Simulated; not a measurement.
# C4H5F3: a spread of methods and bases, part 2 of 2

Gaussian basis; the settings change from run to run.

## Step 8: B2GP-PLYP/6-31G

Input file in.yaml:

```yaml
crystal:
  periodic: [false, false, false]
  atoms:
    - {symbol: F, position_ang: [1.473509, -1.694936, -0.137970]}
    - {symbol: C, position_ang: [0.942715, -0.441484, -0.303343]}
    - {symbol: C, position_ang: [-0.475209, -0.400515, -0.891916]}
    - {symbol: C, position_ang: [-0.811021, 0.622825, 0.187243]}
    - {symbol: F, position_ang: [-0.741815, 1.898788, -0.276272]}
    - {symbol: F, position_ang: [-2.002592, 0.497725, 0.806429]}
    - {symbol: C, position_ang: [0.431038, 0.230153, 0.979504]}
    - {symbol: H, position_ang: [1.665314, 0.161022, -0.856312]}
    - {symbol: H, position_ang: [-0.990054, -1.341680, -0.694808]}
    - {symbol: H, position_ang: [-0.609934, -0.095123, -1.927688]}
    - {symbol: H, position_ang: [1.013388, 1.034560, 1.424518]}
    - {symbol: H, position_ang: [0.181563, -0.526337, 1.724616]}
basis:
  gaussian: {orbitals: 6-31G}
hamiltonian: {xc: {name: B2GP-PLYP}}
```

The run is started by

```bash
> dft run in.yaml --threads 4 --pin off --events-out ev --progress --plain --max-ram 11315MiB
```

What it wrote:

```text
Functional definition: B2GP-PLYP
  name "B2GP-PLYP"
  cite "Karton, Tarnopolsky, Lamère, Schatz & Martin, J. Phys. Chem. A 112, 12868 (2008) doi:10.1021/jp801805p"
  cite "Becke, Phys. Rev. A 38, 3098 (1988) doi:10.1103/PhysRevA.38.3098"
  cite "Lee, Yang & Parr, Phys. Rev. B 37, 785 (1988) doi:10.1103/PhysRevB.37.785"
  parameter a = 0.65
  parameter c = 0.36
  exchange = (1 - a)*b88_x + a*exact_x
  correlation = (1 - c)*lyp_c + c*(mp2_os + mp2_ss)
893 factors; integrals over basis functions are off by at most 1.6e-4 eV
mean field evaluation 1: about -12346.8876 eV, gradient 3.9e1 eV
mean field evaluation 2: about -12346.8801 eV, gradient 3.9e1 eV
mean field evaluation 4: about -12350.0680 eV, gradient 3.1e0 eV
mean field evaluation 8: about -12350.0904 eV, gradient 1.5e-1 eV
mean field evaluation 16: about -12350.0905 eV, gradient 2.4e-5 eV
mean field -12350.09050903 eV, -453.8574550148 hartree, gradient 7.0e-6 eV, S^2 0.000000; 0 other end points of the search recorded, 0 dependent functions left out
7 core orbitals not correlated: weight in the atoms' cores, before any rotation towards them, 1.000 or more for the frozen orbitals, at most 0.000 for the correlated occupied ones
reference -12350.09058734 eV, -453.8574578928 hartree; 21, 21 occupied and 45, 45 virtual orbitals, 893 factors
second order -22.43917220 eV of doubles, -0.00000000 eV of singles
Total energy: -12358.16868934 eV, -454.1543226655 hartree
```

It took 1.3 s on 4 threads of Intel Xeon Platinum 8259CL at 2.50GHz, shared host.

## Step 9: PBE0-DH/6-31G*

Options: atoms shaken by 0.15 Å.

Input file in.yaml:

```yaml
crystal:
  periodic: [false, false, false]
  atoms:
    - {symbol: F, position_ang: [1.650326, -1.403237, -0.178463]}
    - {symbol: C, position_ang: [1.008720, -0.533273, -0.548477]}
    - {symbol: C, position_ang: [-0.628578, -0.227601, -0.787061]}
    - {symbol: C, position_ang: [-0.555215, 0.658074, 0.191724]}
    - {symbol: F, position_ang: [-0.984439, 1.886871, -0.241747]}
    - {symbol: F, position_ang: [-2.198365, 0.346493, 0.962849]}
    - {symbol: C, position_ang: [0.415971, 0.028748, 1.092205]}
    - {symbol: H, position_ang: [1.581454, 0.173763, -1.086905]}
    - {symbol: H, position_ang: [-1.080325, -1.109916, -0.564317]}
    - {symbol: H, position_ang: [-0.724293, -0.253283, -1.783744]}
    - {symbol: H, position_ang: [1.118033, 0.976527, 1.399345]}
    - {symbol: H, position_ang: [0.357301, -0.634739, 2.001703]}
basis:
  gaussian: {orbitals: "6-31G*"}
hamiltonian: {xc: {name: PBE0-DH}}
output: {forces: true}
```

The command is unchanged.

What it wrote:

```text
Functional definition: PBE0-DH
  name "PBE0-DH"
  cite "Brémond & Adamo, J. Chem. Phys. 135, 024106 (2011) doi:10.1063/1.3604569"
  cite "Perdew, Burke & Ernzerhof, Phys. Rev. Lett. 77, 3865 (1996) doi:10.1103/PhysRevLett.77.3865"
  parameter a = 1/2
  parameter c = 1/8
  exchange = (1 - a)*pbe_x + a*exact_x
  correlation = (1 - c)*pbe_c + c*(mp2_os + mp2_ss)
1116 factors; integrals over basis functions are off by at most 7.7e-4 eV
mean field evaluation 1: about -12347.5004 eV, gradient 5.1e1 eV
mean field evaluation 2: about -12347.5015 eV, gradient 5.1e1 eV
mean field evaluation 4: about -12352.3733 eV, gradient 1.2e1 eV
mean field evaluation 8: about -12352.6620 eV, gradient 2.7e-1 eV
mean field evaluation 16: about -12352.6622 eV, gradient 2.5e-4 eV
mean field -12352.66219032 eV, -453.9519625589 hartree, gradient 6.9e-6 eV, S^2 0.000000; 0 other end points of the search recorded, 0 dependent functions left out
7 core orbitals not correlated: weight in the atoms' cores, before any rotation towards them, 1.000 or more for the frozen orbitals, at most 0.000 for the correlated occupied ones
reference -12352.66219952 eV, -453.9519628970 hartree; 21, 21 occupied and 87, 87 virtual orbitals, 1116 factors
second order -35.44005383 eV of doubles, -0.00000000 eV of singles
the calculation of the forces begins
Total energy: -12357.09220624 eV, -454.1147626415 hartree
Atom 0 at     1.650326    -1.403237    -0.178463 Å, force     8.603824   -14.676773     2.426939 eV/Å
Atom 1 at     1.008720    -0.533273    -0.548477 Å, force   -10.407109    12.517812     1.408531 eV/Å
Atom 2 at    -0.628578    -0.227601    -0.787061 Å, force     5.083729    -6.673474    -4.366281 eV/Å
Atom 3 at    -0.555215     0.658074     0.191724 Å, force    -8.881972     3.351781     5.598485 eV/Å
Atom 4 at    -0.984439     1.886871    -0.241747 Å, force     2.820514    -0.358281     1.542579 eV/Å
Atom 5 at    -2.198365     0.346493     0.962849 Å, force     2.948789     0.197375    -1.039387 eV/Å
Atom 6 at     0.415971     0.028748     1.092205 Å, force     4.437991     6.591699    -0.853354 eV/Å
Atom 7 at     1.581454     0.173763    -1.086905 Å, force     0.461246     1.458773    -0.670070 eV/Å
Atom 8 at    -1.080325    -1.109916    -0.564317 Å, force    -1.695908    -2.490607     1.718426 eV/Å
Atom 9 at    -0.724293    -0.253283    -1.783744 Å, force    -1.251675     1.983856    -3.952092 eV/Å
Atom 10 at     1.118033     0.976527     1.399345 Å, force    -1.299926    -2.372890    -0.091888 eV/Å
Atom 11 at     0.357301    -0.634739     2.001703 Å, force    -0.819502     0.470727    -1.721890 eV/Å
Dipole moment:     0.926470    -0.347397    -0.426849 e Å
```

It took 5.5 s on 4 threads of Intel Xeon Platinum 8259CL at 2.50GHz, shared host.

Largest force 17.185 eV/Å, dipole 5.18 D.

## Step 10: CAM-B3LYP/cc-pVTZ-DK

This run has D3(BJ) dispersion.

Input file in.yaml:

```yaml
crystal:
  periodic: [false, false, false]
  atoms:
    - {symbol: F, position_ang: [1.473509, -1.694936, -0.137970]}
    - {symbol: C, position_ang: [0.942715, -0.441484, -0.303343]}
    - {symbol: C, position_ang: [-0.475209, -0.400515, -0.891916]}
    - {symbol: C, position_ang: [-0.811021, 0.622825, 0.187243]}
    - {symbol: F, position_ang: [-0.741815, 1.898788, -0.276272]}
    - {symbol: F, position_ang: [-2.002592, 0.497725, 0.806429]}
    - {symbol: C, position_ang: [0.431038, 0.230153, 0.979504]}
    - {symbol: H, position_ang: [1.665314, 0.161022, -0.856312]}
    - {symbol: H, position_ang: [-0.990054, -1.341680, -0.694808]}
    - {symbol: H, position_ang: [-0.609934, -0.095123, -1.927688]}
    - {symbol: H, position_ang: [1.013388, 1.034560, 1.424518]}
    - {symbol: H, position_ang: [0.181563, -0.526337, 1.724616]}
basis:
  gaussian: {orbitals: cc-pVTZ-DK}
hamiltonian: {xc: {name: CAM-B3LYP}, dispersion: d3bj}
output: {forces: true}
```

The command is unchanged.

What it wrote:

```text
Functional definition: CAM-B3LYP
  name "CAM-B3LYP"
  cite "Yanai, Tew & Handy, Chem. Phys. Lett. 393, 51 (2004) doi:10.1016/j.cplett.2004.06.011"
  cite "Iikura, Tsuneda, Yanai & Hirao, J. Chem. Phys. 115, 3540 (2001) doi:10.1063/1.1383587"
  cite "Becke, Phys. Rev. A 38, 3098 (1988) doi:10.1103/PhysRevA.38.3098"
  cite "Lee, Yang & Parr, Phys. Rev. B 37, 785 (1988) doi:10.1103/PhysRevB.37.785"
  cite "Vosko, Wilk & Nusair, Can. J. Phys. 58, 1200 (1980) doi:10.1139/p80-159"
  parameter alpha = 0.19
  parameter beta = 0.46
  parameter omega = 0.33/bohr
  parameter ac = 0.81
  # Exact exchange under (alpha + beta erf(omega r))/r, Becke's under what is left of 1/r.
  exchange = (1 - alpha - beta)*b88_x + beta*b88_x_sr(omega) + alpha*exact_x + beta*exact_x_lr(omega)
  correlation = (1 - ac)*vwn5_c + ac*lyp_c
1398 factors; their error is unknown
342 factors; integrals over basis functions are off by at most 7.7e-6 eV
mean field evaluation 1: about -12383.8417 eV, gradient 5.4e1 eV
mean field evaluation 2: about -12385.1744 eV, gradient 4.8e1 eV
mean field evaluation 4: about -12388.9825 eV, gradient 2.6e0 eV
mean field evaluation 8: about -12388.9958 eV, gradient 3.1e-2 eV
mean field evaluation 16: about -12388.9605 eV, gradient 4.7e-4 eV
mean field -12388.96048192 eV, -455.2859001714 hartree, gradient 3.2e-5 eV, S^2 0.000000; 0 other end points of the search recorded, 0 dependent functions left out
the calculation of the forces begins
reference -12388.96059058 eV, -455.2859041646 hartree; 28, 28 occupied and 252, 252 virtual orbitals, 1398 factors
Total energy: -12389.12936230 eV, -455.2921064112 hartree
Relativity: scalar
Atom 0 at     1.473509    -1.694936    -0.137970 Å, force     0.020903    -0.098704     0.023142 eV/Å
Atom 1 at     0.942715    -0.441484    -0.303343 Å, force     0.079509     0.163270    -0.093513 eV/Å
Atom 2 at    -0.475209    -0.400515    -0.891916 Å, force    -0.074932    -0.057420    -0.062255 eV/Å
Atom 3 at    -0.811021     0.622825     0.187243 Å, force     0.074400    -0.091265    -0.005263 eV/Å
Atom 4 at    -0.741815     1.898788    -0.276272 Å, force     0.010354     0.079871    -0.031926 eV/Å
Atom 5 at    -2.002592     0.497725     0.806429 Å, force    -0.073616    -0.011472     0.039513 eV/Å
Atom 6 at     0.431038     0.230153     0.979504 Å, force     0.009744     0.001508     0.112621 eV/Å
Atom 7 at     1.665314     0.161022    -0.856312 Å, force    -0.079296    -0.066639     0.060861 eV/Å
Atom 8 at    -0.990054    -1.341680    -0.694808 Å, force     0.051919     0.089277    -0.022225 eV/Å
Atom 9 at    -0.609934    -0.095123    -1.927688 Å, force     0.016760    -0.012506     0.108448 eV/Å
Atom 10 at     1.013388     1.034560     1.424518 Å, force    -0.063967    -0.068684    -0.058255 eV/Å
Atom 11 at     0.181563    -0.526337     1.724616 Å, force     0.028223     0.072763    -0.071148 eV/Å
Dipole moment:     0.164211    -0.023471    -0.071611 e Å
```

Wall time 7 s (4 threads of Intel Xeon Platinum 8259CL at 2.50GHz, shared host); peak memory 1 GiB.

Largest force 0.204 eV/Å, dipole 0.87 D.

## Step 11: The runs in one table

```tsv
level	charge	multiplicity	geometry	functions	energy (eV)	time
HSE06/aug-cc-pVDZ	0	1	relaxed	206	-12368.198	21 s
PBE/6-31G*	0	1	relaxed	115	-12365.913	5.5 s
PBE0-DH/pcseg-2	0	1	scaled	280	-12371.138	9.5 s
B2PLYP/x2c-TZVPPall	0	1	relaxed, point charge	287	-12385.468	40 s
B3LYP/cc-pVTZ-DK	0	1	relaxed	280	-12393.446	6 s
r2SCANh/def2-TZVP	0	1	relaxed	247	-12378.407	7 s
B2GP-PLYP/6-31G	0	1	relaxed	73	-12358.169	1.3 s
PBE0-DH/6-31G*	0	1	shaken	115	-12357.092	5.5 s
CAM-B3LYP/cc-pVTZ-DK	0	1	relaxed	280	-12389.129	7 s
```

## Step 12: What came out

What follows sums up all 2 parts.

| quantity | value |
| --- | --- |
| runs | 9 |
| quickest | B2GP-PLYP/6-31G, 1.3 s |
| slowest | B2PLYP/x2c-TZVPPall, 40 s |
| spread of total energies, same state and geometry | 35.3 eV |
| dipole, same state and geometry | 0.68 to 0.88 D |

**Reading.** B2PLYP/x2c-TZVPPall took 30 times as long as B2GP-PLYP/6-31G. The jobs differ in tasks and options as well as level. Total energies at one charge and spin differ by 35 eV between levels, so only differences within one level mean anything. At the PBE0-D4/def2-TZVP geometry and in the same state, runs without warnings or point charges leave forces up to 0.91 eV/Å (PBE/6-31G*), against 17.2 eV/Å where the atoms were moved. At that geometry and state the dipole changes by 29 % between the lowest and highest value.
